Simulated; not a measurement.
# ZrOs: response to a stretch of c alone

How does ZrOs answer a stretch of c alone between -3 and +3 %? At each strain the rest of the cell is held and the atoms relax, within the symmetry that is left.

Method: DFT r2SCAN, scalar-relativistic, plane waves, PAW.

2 further runs of the same task are left out: 2 set aside as unsound or not needed.

## (1) The system as given

It takes space group Pm-3m (No. 221, cubic). The conventional cell has a = 3.273 Å, b = 3.273 Å, c = 3.273 Å, α = 90.00°, β = 90.00°, γ = 90.00°. Around Zr (site symmetry m-3m) lie 8 Os at 2.83 Å. Os (site symmetry m-3m) is surrounded by 8 Zr at 2.83 Å.

Coordinates:

```
Zr Os
1.0
     3.27293    0.00000    0.00000
     0.00000    3.27293    0.00000
     0.00000    0.00000    3.27293
Zr Os
1 1
Direct
  0.50000 0.50000 0.50000
  0.00000 0.00000 0.00000
```

It is the result of an earlier relaxation at this level (volume 17.53 Å³/atom; gap on the mesh: none (metal)).

## (2) Reference cell for the strains

Input file input.yaml:

```yaml
crystal:
  lattice:
    - [3.2729289375, 0.0, 0.0]
    - [0.0, 3.2729289375, 0.0]
    - [0.0, 0.0, 3.2729289375]
  atoms:
    - { symbol: Zr, position: [0.5, 0.5, 0.5] }
    - { symbol: Os, position: [0.0, 0.0, 0.0] }
basis:
  ecutwfc: 500
kpoints:
  mp_grid: { grid: [16, 16, 16] }
hamiltonian:
  xc: r2scan
scf:
  occupations: { method: gaussian, width: 0.1 }
output:
  forces: true
  stress: true
  eigenvalues: true
```

Started as:

```sh
> dft run input.yaml --threads 1 --pin off --max-ram 2560MiB --backend cpu --events-out ev --progress --plain --runs-dir out
```

The program printed (excerpt; [...] marks lines left out):

```text
Warning: RAYON_NUM_THREADS=1 ignored (pool sized by the plan → 1); use --threads N
[...]
Pseudopotentials: kind: paw
Pseudopotential: Zr, paw, valence charge 12, recommended cutoff 500 eV (meta_gga), Zr.paw
Pseudopotential: Os, paw, valence charge 16, recommended cutoff 500 eV (meta_gga), Os.paw
Functional definition: r2SCAN
[...]
Crystal: 2 atoms, lattice volume = 35.060 Å³
Basis set: ecut = 500 eV, 895 PW (Γ), exchange–correlation on 96×96×96 points (64 copies of the dense FFT grid, shifted against one another)
Bands: 18, of which v1, the nominal top of the filled ones, is band 14 counted from 1 (13 counted from 0)
Symmetry: 48 space group operations
Space group: Pm-3m (ITA 221), of the structure as read, at distance tolerance 3.3e-5 Å
k-points: 165 of 4096
[...]
SCF iter   1: F=—  HF=-15593.907848 eV  |F-HF|=—  |Δ(HF+E_count)|=         —  Δρ=1.99e-2  dr2=2.71e-1  dr2_τ=7.27e-2  ethr=1.77e-3  ⟨swp⟩=4.1  Hψ=12041  notcnv=0
[...]
SCF iter   7: F=-15593.918170 eV  HF=-15593.918170 eV  |F-HF|=1.43e-9  |Δ(HF+E_count)|=   1.14e-8  Δρ=2.75e-6  dr2=2.53e-9  dr2_τ=1.39e-10  ethr=3.57e-10  ⟨swp⟩=5.0  Hψ=11837  notcnv=0
[...]
SCF converged after 7 iterations
Free energy (F): -15593.918170 eV
[...]
E sigma→0 (E₀):  -15593.916962 eV
Entropy (-TS):   -0.002417 eV (-1.208 meV/atom)
Fermi energy:    19.576882 eV
[...]
--- Forces (eV/Å), atoms counted from 1 ---
  atom   1  Zr     0.00000000    -0.00000000     0.00000000
  atom   2  Os    -0.00000000    -0.00000000     0.00000000
[...]
--- Stress (GPa, compression-positive) ---
        0.067314       0.000000       0.000000
        0.000000       0.067314       0.000000
        0.000000       0.000000       0.067314
  P = ⅓ Tr σ = 0.0673 GPa (0.673 kbar)
--- Band table (eV; the first three rows and the last of 165) ---
  k-point 0: bands = ["-68.2658", "-30.9055", "-27.0606", "-27.0606", "-27.0606", "-8.0516", "-8.0516", "-8.0516", "11.2583", "14.3287", "14.3287", "17.9116", "17.9116", "17.9116", "22.0219", "22.0219", "24.9826", "24.9826"]
[...]
```

Run time: 11 s. Hardware: 1 thread of Arm Neoverse V1, shared host; peak memory 0.45 GiB.

This 2-atom setting of the relaxed crystal is the reference for all strained cells.

## (3) At -1.0 %

Changes to input.yaml since step 2:

```diff
@@ -4,3 +4,3 @@
     - [0.0, 3.2729289375, 0.0]
-    - [0.0, 0.0, 3.2729289375]
+    - [0.0, 0.0, 3.2401996481]
   atoms:
```

Started as:

```sh
> dft run input.yaml --threads 1 --pin off --max-ram 2560MiB --backend cpu --events-out ev --progress --plain --runs-dir out
```

The program printed (excerpt; [...] marks lines left out):

```text
Warning: RAYON_NUM_THREADS=1 ignored (pool sized by the plan → 1); use --threads N
[...]
Pseudopotentials: kind: paw
Pseudopotential: Zr, paw, valence charge 12, recommended cutoff 500 eV (meta_gga), Zr.paw
Pseudopotential: Os, paw, valence charge 16, recommended cutoff 500 eV (meta_gga), Os.paw
Functional definition: r2SCAN
[...]
Crystal: 2 atoms, lattice volume = 34.709 Å³
Basis set: ecut = 500 eV, 895 PW (Γ), exchange–correlation on 96×96×96 points (64 copies of the dense FFT grid, shifted against one another)
Bands: 18, of which v1, the nominal top of the filled ones, is band 14 counted from 1 (13 counted from 0)
Symmetry: 16 space group operations
Space group: P4/mmm (ITA 123), of the structure as read, at distance tolerance 3.3e-5 Å
k-points: 405 of 4096
[...]
SCF iter   1: F=—  HF=-15593.900358 eV  |F-HF|=—  |Δ(HF+E_count)|=         —  Δρ=1.98e-2  dr2=2.64e-1  dr2_τ=7.36e-2  ethr=1.77e-3  ⟨swp⟩=4.1  Hψ=29595  notcnv=0
[...]
SCF iter   7: F=-15593.913685 eV  HF=-15593.913685 eV  |F-HF|=3.46e-11  |Δ(HF+E_count)|=   2.61e-9  Δρ=1.74e-6  dr2=8.93e-10  dr2_τ=1.31e-10  ethr=2.29e-10  ⟨swp⟩=2.1  Hψ=23219  notcnv=0
[...]
SCF converged after 7 iterations
Free energy (F): -15593.913685 eV
[...]
E sigma→0 (E₀):  -15593.912479 eV
Entropy (-TS):   -0.002411 eV (-1.205 meV/atom)
Fermi energy:    19.807684 eV
[...]
--- Forces (eV/Å), atoms counted from 1 ---
  atom   1  Zr     0.00000000     0.00000000     0.00000000
  atom   2  Os    -0.00000000     0.00000000     0.00000000
[...]
--- Stress (GPa, compression-positive) ---
        1.406874       0.000000       0.000000
        0.000000       1.406874       0.000000
        0.000000       0.000000       4.064607
  P = ⅓ Tr σ = 2.2928 GPa (22.928 kbar)
--- Band table (eV; the first three rows and the last of 405) ---
  k-point 0: bands = ["-68.0407", "-30.6476", "-26.8450", "-26.8450", "-26.8272", "-7.7976", "-7.7976", "-7.7825", "11.4472", "14.4696", "14.4959", "18.0534", "18.1569", "18.1569", "22.1948", "22.3490", "25.2733", "25.2733"]
[...]
```

Run time: 28 s. Hardware: 1 thread of Arm Neoverse V1, shared host; peak memory 0.58 GiB.

The cell is held at each strain. Atoms start from the nearest strain of the same sign that is done. Symmetry fixes all atoms here, so a single point is enough.

## (4) Strain +1.0 %

Changes to input.yaml since step 3:

```diff
@@ -4,3 +4,3 @@
     - [0.0, 3.2729289375, 0.0]
-    - [0.0, 0.0, 3.2401996481]
+    - [0.0, 0.0, 3.3056582269]
   atoms:
@@ -20 +20,5 @@
   eigenvalues: true
+  write_density: true
+  write_potential: true
+  elf: true
+  volumetric_format: npy
```

Started as:

```sh
> dft run input.yaml --threads 1 --pin off --max-ram 2560MiB --backend cpu --events-out ev --progress --plain --runs-dir out
```

The program printed (excerpt; [...] marks lines left out):

```text
Warning: RAYON_NUM_THREADS=1 ignored (pool sized by the plan → 1); use --threads N
[...]
Pseudopotentials: kind: paw
Pseudopotential: Zr, paw, valence charge 12, recommended cutoff 500 eV (meta_gga), Zr.paw
Pseudopotential: Os, paw, valence charge 16, recommended cutoff 500 eV (meta_gga), Os.paw
Functional definition: r2SCAN
[...]
Crystal: 2 atoms, lattice volume = 35.410 Å³
Basis set: ecut = 500 eV, 897 PW (Γ), exchange–correlation on 96×96×100 points (64 copies of the dense FFT grid, shifted against one another)
Bands: 18, of which v1, the nominal top of the filled ones, is band 14 counted from 1 (13 counted from 0)
Symmetry: 16 space group operations
Space group: P4/mmm (ITA 123), of the structure as read, at distance tolerance 3.3e-5 Å
k-points: 405 of 4096
[...]
SCF iter   1: F=—  HF=-15593.906344 eV  |F-HF|=—  |Δ(HF+E_count)|=         —  Δρ=1.99e-2  dr2=2.77e-1  dr2_τ=7.18e-2  ethr=1.77e-3  ⟨swp⟩=4.0  Hψ=29550  notcnv=0
[...]
SCF iter   7: F=-15593.914101 eV  HF=-15593.914101 eV  |F-HF|=3.25e-9  |Δ(HF+E_count)|=   2.99e-8  Δρ=4.36e-6  dr2=6.01e-9  dr2_τ=3.03e-10  ethr=3.57e-10  ⟨swp⟩=9.0  Hψ=49795  notcnv=0
[...]
SCF converged after 7 iterations
Free energy (F): -15593.914101 eV
[...]
E sigma→0 (E₀):  -15593.913018 eV
Entropy (-TS):   -0.002166 eV (-1.083 meV/atom)
Fermi energy:    19.355965 eV
[...]
--- Forces (eV/Å), atoms counted from 1 ---
  atom   1  Zr     0.00000000    -0.00000000    -0.00000000
  atom   2  Os    -0.00000000     0.00000000     0.00000000
[...]
--- Stress (GPa, compression-positive) ---
       -1.205288      -0.000000       0.000000
       -0.000000      -1.205288      -0.000000
        0.000000      -0.000000      -3.761082
  P = ⅓ Tr σ = -2.0572 GPa (-20.572 kbar)
--- Band table (eV; the first three rows and the last of 405) ---
  k-point 0: bands = ["-68.4858", "-31.1591", "-27.2892", "-27.2712", "-27.2712", "-8.3145", "-8.3014", "-8.3014", "11.0739", "14.1646", "14.1908", "17.6736", "17.6736", "17.7725", "21.7012", "21.8471", "24.6820", "24.6981"]
[...]
```

Wall time 38 s (1 thread of Arm Neoverse V1, shared host); peak memory 0.58 GiB.

Density in a lattice plane of the grid's cell (edges 3.27 and 3.31 Å, at 0.000 of the third edge), which holds Os.

Ten even steps from '0' (0.16 e/Å³) to '9' (7.83 e/Å³):
```
999853100000000000135899
998642100000000000124689
766431100000000000113466
433211000000000000011233
111100000000000000000111
000000000000000000000000
000000000000000000000000
000000000000000000000000
000000000000000000000000
000000000000000000000000
000000000000000000000000
000000000000000000000000
000000000000000000000000
000000000000000000000000
111100000000000000000111
433211000000000000011233
766431100000000000113466
998642100000000000124689
999853100000000000135899
999863100000000000136899
```
Columns run along the first of these edges and rows up along the second, over one cell in 24 and 20 even steps from the bottom left corner. Atoms in the plane (fractional): Os at (0.00, 0.00).

ELF in the same plane.

Values, 12 rows by 12 columns:
```
0.49 0.62 0.64 0.36 0.22 0.37 0.49 0.37 0.22 0.36 0.64 0.62
0.60 0.63 0.56 0.35 0.31 0.43 0.50 0.43 0.31 0.35 0.56 0.63
0.33 0.35 0.35 0.34 0.39 0.44 0.46 0.44 0.39 0.34 0.35 0.35
0.18 0.22 0.31 0.39 0.41 0.38 0.36 0.38 0.41 0.39 0.31 0.22
0.34 0.37 0.43 0.44 0.38 0.28 0.23 0.28 0.38 0.44 0.43 0.37
0.49 0.49 0.50 0.46 0.35 0.23 0.19 0.23 0.35 0.46 0.50 0.49
0.34 0.37 0.43 0.44 0.38 0.28 0.23 0.28 0.38 0.44 0.43 0.37
0.18 0.22 0.31 0.39 0.41 0.38 0.36 0.38 0.41 0.39 0.31 0.22
0.33 0.35 0.35 0.34 0.39 0.44 0.46 0.44 0.39 0.34 0.35 0.35
0.60 0.63 0.56 0.35 0.31 0.43 0.50 0.43 0.31 0.35 0.56 0.63
0.49 0.62 0.64 0.36 0.22 0.37 0.49 0.37 0.22 0.36 0.64 0.62
0.22 0.48 0.60 0.34 0.18 0.34 0.48 0.34 0.18 0.34 0.60 0.48
```
Columns run along the first of these edges and rows up along the second, over one cell in 12 and 12 even steps from the bottom left corner. Atoms in the plane (fractional): Os at (0.00, 0.00).

Both are smooth fields of the valence electrons: close to the nuclei they are not physical.

Maxima of ELF outside the ion cores: 0.50 between the atoms, 1.6 Å from Os.

## (5) At -2.0 %

Changes to input.yaml since step 4:

```diff
@@ -4,3 +4,3 @@
     - [0.0, 3.2729289375, 0.0]
-    - [0.0, 0.0, 3.3056582269]
+    - [0.0, 0.0, 3.2074703587]
   atoms:
@@ -20,5 +20 @@
   eigenvalues: true
-  write_density: true
-  write_potential: true
-  elf: true
-  volumetric_format: npy
```

Started as:

```sh
> dft run input.yaml --threads 1 --pin off --max-ram 2560MiB --backend cpu --events-out ev --progress --plain --runs-dir out
```

The program printed (excerpt; [...] marks lines left out):

```text
Warning: RAYON_NUM_THREADS=1 ignored (pool sized by the plan → 1); use --threads N
[...]
Pseudopotentials: kind: paw
Pseudopotential: Zr, paw, valence charge 12, recommended cutoff 500 eV (meta_gga), Zr.paw
Pseudopotential: Os, paw, valence charge 16, recommended cutoff 500 eV (meta_gga), Os.paw
Functional definition: r2SCAN
[...]
Crystal: 2 atoms, lattice volume = 34.359 Å³
Basis set: ecut = 500 eV, 879 PW (Γ), exchange–correlation on 96×96×96 points (64 copies of the dense FFT grid, shifted against one another)
Bands: 18, of which v1, the nominal top of the filled ones, is band 14 counted from 1 (13 counted from 0)
Symmetry: 16 space group operations
Space group: P4/mmm (ITA 123), of the structure as read, at distance tolerance 3.3e-5 Å
k-points: 405 of 4096
[...]
SCF iter   1: F=—  HF=-15593.883355 eV  |F-HF|=—  |Δ(HF+E_count)|=         —  Δρ=1.97e-2  dr2=2.55e-1  dr2_τ=7.44e-2  ethr=1.77e-3  ⟨swp⟩=4.1  Hψ=29648  notcnv=0
[...]
SCF iter   7: F=-15593.900181 eV  HF=-15593.900181 eV  |F-HF|=9.82e-11  |Δ(HF+E_count)|=   3.88e-9  Δρ=1.94e-6  dr2=1.02e-9  dr2_τ=1.58e-10  ethr=9.99e-11  ⟨swp⟩=2.0  Hψ=23930  notcnv=0
[...]
SCF converged after 7 iterations
Free energy (F): -15593.900181 eV
[...]
E sigma→0 (E₀):  -15593.899117 eV
Entropy (-TS):   -0.002128 eV (-1.064 meV/atom)
Fermi energy:    20.045748 eV
[...]
--- Forces (eV/Å), atoms counted from 1 ---
  atom   1  Zr     0.00000000     0.00000000     0.00000000
  atom   2  Os     0.00000000     0.00000000     0.00000000
[...]
--- Stress (GPa, compression-positive) ---
        2.796580       0.000000       0.000000
        0.000000       2.796580       0.000000
        0.000000       0.000000       8.328928
  P = ⅓ Tr σ = 4.6407 GPa (46.407 kbar)
--- Band table (eV; the first three rows and the last of 405) ---
  k-point 0: bands = ["-67.8101", "-30.3861", "-26.6243", "-26.6243", "-26.5875", "-7.5400", "-7.5400", "-7.5080", "11.6407", "14.6133", "14.6666", "18.1977", "18.4103", "18.4103", "22.3657", "22.6824", "25.5701", "25.5701"]
[...]
```

Run time: 28 s. Hardware: 1 thread of Arm Neoverse V1, shared host; peak memory 0.58 GiB.

## (6) At +2.0 %

Changes to input.yaml since step 5:

```diff
@@ -4,3 +4,3 @@
     - [0.0, 3.2729289375, 0.0]
-    - [0.0, 0.0, 3.2074703587]
+    - [0.0, 0.0, 3.3383875162]
   atoms:
```

Started as:

```sh
> dft run input.yaml --threads 1 --pin off --max-ram 2560MiB --backend cpu --events-out ev --progress --plain --runs-dir out
```

The program printed (excerpt; [...] marks lines left out):

```text
Warning: RAYON_NUM_THREADS=1 ignored (pool sized by the plan → 1); use --threads N
[...]
Pseudopotentials: kind: paw
Pseudopotential: Zr, paw, valence charge 12, recommended cutoff 500 eV (meta_gga), Zr.paw
Pseudopotential: Os, paw, valence charge 16, recommended cutoff 500 eV (meta_gga), Os.paw
Functional definition: r2SCAN
[...]
Crystal: 2 atoms, lattice volume = 35.761 Å³
Basis set: ecut = 500 eV, 921 PW (Γ), exchange–correlation on 96×96×100 points (64 copies of the dense FFT grid, shifted against one another)
Bands: 18, of which v1, the nominal top of the filled ones, is band 14 counted from 1 (13 counted from 0)
Symmetry: 16 space group operations
Space group: P4/mmm (ITA 123), of the structure as read, at distance tolerance 3.3e-5 Å
k-points: 405 of 4096
[...]
SCF iter   1: F=—  HF=-15593.896303 eV  |F-HF|=—  |Δ(HF+E_count)|=         —  Δρ=1.99e-2  dr2=2.82e-1  dr2_τ=7.09e-2  ethr=1.77e-3  ⟨swp⟩=4.0  Hψ=29511  notcnv=0
[...]
SCF iter   7: F=-15593.901804 eV  HF=-15593.901804 eV  |F-HF|=6.62e-10  |Δ(HF+E_count)|=   1.33e-8  Δρ=2.88e-6  dr2=2.01e-9  dr2_τ=1.70e-10  ethr=3.57e-10  ⟨swp⟩=5.1  Hψ=29455  notcnv=0
[...]
SCF converged after 7 iterations
Free energy (F): -15593.901804 eV
[...]
E sigma→0 (E₀):  -15593.900848 eV
Entropy (-TS):   -0.001913 eV (-0.956 meV/atom)
Fermi energy:    19.145119 eV
[...]
--- Forces (eV/Å), atoms counted from 1 ---
  atom   1  Zr     0.00000000    -0.00000000     0.00000000
  atom   2  Os    -0.00000000     0.00000000     0.00000000
[...]
--- Stress (GPa, compression-positive) ---
       -2.401168       0.000000       0.000000
        0.000000      -2.401168       0.000000
        0.000000       0.000000      -7.453518
  P = ⅓ Tr σ = -4.0853 GPa (-40.853 kbar)
--- Band table (eV; the first three rows and the last of 405) ---
  k-point 0: bands = ["-68.7012", "-31.4081", "-27.5135", "-27.4771", "-27.4771", "-8.5714", "-8.5468", "-8.5468", "10.8937", "14.0032", "14.0557", "17.4425", "17.4425", "17.6359", "21.3866", "21.6702", "24.3883", "24.4198"]
[...]
```

Wall time 28 s (1 thread of Arm Neoverse V1, shared host); peak memory 0.59 GiB.

## (7) The cell strained by -3.0 %

Changes to input.yaml since step 6:

```diff
@@ -4,3 +4,3 @@
     - [0.0, 3.2729289375, 0.0]
-    - [0.0, 0.0, 3.3383875162]
+    - [0.0, 0.0, 3.1747410694]
   atoms:
```

Started as:

```sh
> dft run input.yaml --threads 1 --pin off --max-ram 2560MiB --backend cpu --events-out ev --progress --plain --runs-dir out
```

The program printed (excerpt; [...] marks lines left out):

```text
Warning: RAYON_NUM_THREADS=1 ignored (pool sized by the plan → 1); use --threads N
[...]
Pseudopotentials: kind: paw
Pseudopotential: Zr, paw, valence charge 12, recommended cutoff 500 eV (meta_gga), Zr.paw
Pseudopotential: Os, paw, valence charge 16, recommended cutoff 500 eV (meta_gga), Os.paw
Functional definition: r2SCAN
[...]
Crystal: 2 atoms, lattice volume = 34.008 Å³
Basis set: ecut = 500 eV, 879 PW (Γ), exchange–correlation on 96×96×96 points (64 copies of the dense FFT grid, shifted against one another)
Bands: 18, of which v1, the nominal top of the filled ones, is band 14 counted from 1 (13 counted from 0)
Symmetry: 16 space group operations
Space group: P4/mmm (ITA 123), of the structure as read, at distance tolerance 3.2e-5 Å
k-points: 405 of 4096
[...]
SCF iter   1: F=—  HF=-15593.856325 eV  |F-HF|=—  |Δ(HF+E_count)|=         —  Δρ=1.95e-2  dr2=2.44e-1  dr2_τ=7.51e-2  ethr=1.77e-3  ⟨swp⟩=4.1  Hψ=29670  notcnv=0
[...]
SCF iter   6: F=-15593.876987 eV  HF=-15593.876987 eV  |F-HF|=1.75e-9  |Δ(HF+E_count)|=   8.34e-7  Δρ=8.51e-6  dr2=2.47e-8  dr2_τ=4.07e-9  ethr=3.57e-10  ⟨swp⟩=6.1  Hψ=34036  notcnv=0
[...]
SCF converged after 6 iterations
Free energy (F): -15593.876987 eV
[...]
E sigma→0 (E₀):  -15593.876056 eV
Entropy (-TS):   -0.001863 eV (-0.931 meV/atom)
Fermi energy:    20.289719 eV
[...]
--- Forces (eV/Å), atoms counted from 1 ---
  atom   1  Zr    -0.00000000    -0.00000000    -0.00000000
  atom   2  Os     0.00000000     0.00000000     0.00000000
[...]
--- Stress (GPa, compression-positive) ---
        4.236336      -0.000000       0.000000
       -0.000000       4.236336      -0.000000
        0.000000      -0.000000      12.923899
  P = ⅓ Tr σ = 7.1322 GPa (71.322 kbar)
--- Band table (eV; the first three rows and the last of 405) ---
  k-point 0: bands = ["-67.5738", "-30.1216", "-26.3984", "-26.3984", "-26.3411", "-7.2792", "-7.2792", "-7.2287", "11.8389", "14.7599", "14.8412", "18.3444", "18.6721", "18.6721", "22.5345", "23.0222", "25.8727", "25.8727"]
[...]
```

Run time: 24 s. Hardware: 1 thread of Arm Neoverse V1, shared host; peak memory 0.57 GiB.

## (8) The cell strained by +3.0 %

Changes to input.yaml since step 7:

```diff
@@ -4,3 +4,3 @@
     - [0.0, 3.2729289375, 0.0]
-    - [0.0, 0.0, 3.1747410694]
+    - [0.0, 0.0, 3.3711168056]
   atoms:
```

Started as:

```sh
> dft run input.yaml --threads 1 --pin off --max-ram 2560MiB --backend cpu --events-out ev --progress --plain --runs-dir out
```

The program printed (excerpt; [...] marks lines left out):

```text
Warning: RAYON_NUM_THREADS=1 ignored (pool sized by the plan → 1); use --threads N
[...]
Pseudopotentials: kind: paw
Pseudopotential: Zr, paw, valence charge 12, recommended cutoff 500 eV (meta_gga), Zr.paw
Pseudopotential: Os, paw, valence charge 16, recommended cutoff 500 eV (meta_gga), Os.paw
Functional definition: r2SCAN
[...]
Crystal: 2 atoms, lattice volume = 36.112 Å³
Basis set: ecut = 500 eV, 921 PW (Γ), exchange–correlation on 96×96×100 points (64 copies of the dense FFT grid, shifted against one another)
Bands: 18, of which v1, the nominal top of the filled ones, is band 14 counted from 1 (13 counted from 0)
Symmetry: 16 space group operations
Space group: P4/mmm (ITA 123), of the structure as read, at distance tolerance 3.3e-5 Å
k-points: 405 of 4096
[...]
SCF iter   1: F=—  HF=-15593.878213 eV  |F-HF|=—  |Δ(HF+E_count)|=         —  Δρ=1.99e-2  dr2=2.88e-1  dr2_τ=7.02e-2  ethr=1.77e-3  ⟨swp⟩=4.0  Hψ=29496  notcnv=0
[...]
SCF iter   7: F=-15593.881607 eV  HF=-15593.881607 eV  |F-HF|=2.00e-11  |Δ(HF+E_count)|=   1.34e-9  Δρ=1.77e-6  dr2=5.97e-10  dr2_τ=1.29e-10  ethr=3.57e-10  ⟨swp⟩=4.4  Hψ=25105  notcnv=0
[...]
SCF converged after 7 iterations
Free energy (F): -15593.881607 eV
[...]
E sigma→0 (E₀):  -15593.880721 eV
Entropy (-TS):   -0.001773 eV (-0.887 meV/atom)
Fermi energy:    18.940606 eV
[...]
--- Forces (eV/Å), atoms counted from 1 ---
  atom   1  Zr     0.00000000    -0.00000000    -0.00000000
  atom   2  Os    -0.00000000     0.00000000     0.00000000
[...]
--- Stress (GPa, compression-positive) ---
       -3.525679      -0.000000       0.000000
       -0.000000      -3.525679      -0.000000
        0.000000      -0.000000     -10.970120
  P = ⅓ Tr σ = -6.0072 GPa (-60.072 kbar)
--- Band table (eV; the first three rows and the last of 405) ---
  k-point 0: bands = ["-68.9121", "-31.6529", "-27.7330", "-27.6789", "-27.6789", "-8.8227", "-8.7883", "-8.7883", "10.7176", "13.8448", "13.9231", "17.2182", "17.2182", "17.5014", "21.0780", "21.4914", "24.1010", "24.1471"]
[...]
```

Wall time 28 s (1 thread of Arm Neoverse V1, shared host); peak memory 0.59 GiB.

## (9) All strains together

Lengths are those of the vectors of the cell that was run; stresses in GPa:

| strain (%) | ΔE (meV/atom) | a (Å) | b (Å) | c (Å) | σxx | σyy | σzz |
| --- | --- | --- | --- | --- | --- | --- | --- |
| -3.0 | 20.5 | 3.273 | 3.273 | 3.175 | 4.24 | 4.24 | 12.92 |
| -2.0 | 8.9 | 3.273 | 3.273 | 3.207 | 2.80 | 2.80 | 8.33 |
| -1.0 | 2.2 | 3.273 | 3.273 | 3.240 | 1.41 | 1.41 | 4.06 |
| +0.0 | 0.0 | 3.273 | 3.273 | 3.273 | 0.07 | 0.07 | 0.07 |
| +1.0 | 2.0 | 3.273 | 3.273 | 3.306 | -1.21 | -1.21 | -3.76 |
| +2.0 | 8.1 | 3.273 | 3.273 | 3.338 | -2.40 | -2.40 | -7.45 |
| +3.0 | 18.1 | 3.273 | 3.273 | 3.371 | -3.53 | -3.53 | -10.97 |

ΔE is over the unstrained cell. Stress in GPa, positive in compression, on the Cartesian axes of the input. 

## (10) What came out

```
                               quantity                    value
                    largest energy cost  20.5 meV/atom at -3.0 %
(1/V) d²E/dε² at zero strain, cubic fit                  392 GPa
```

**Reading.** From the curvature follows the elastic constant along c at held a and b: 392 GPa. Compression by 3 % costs 20.5 meV/atom and stretching 18.1. Spin-orbit coupling is left out for Os.
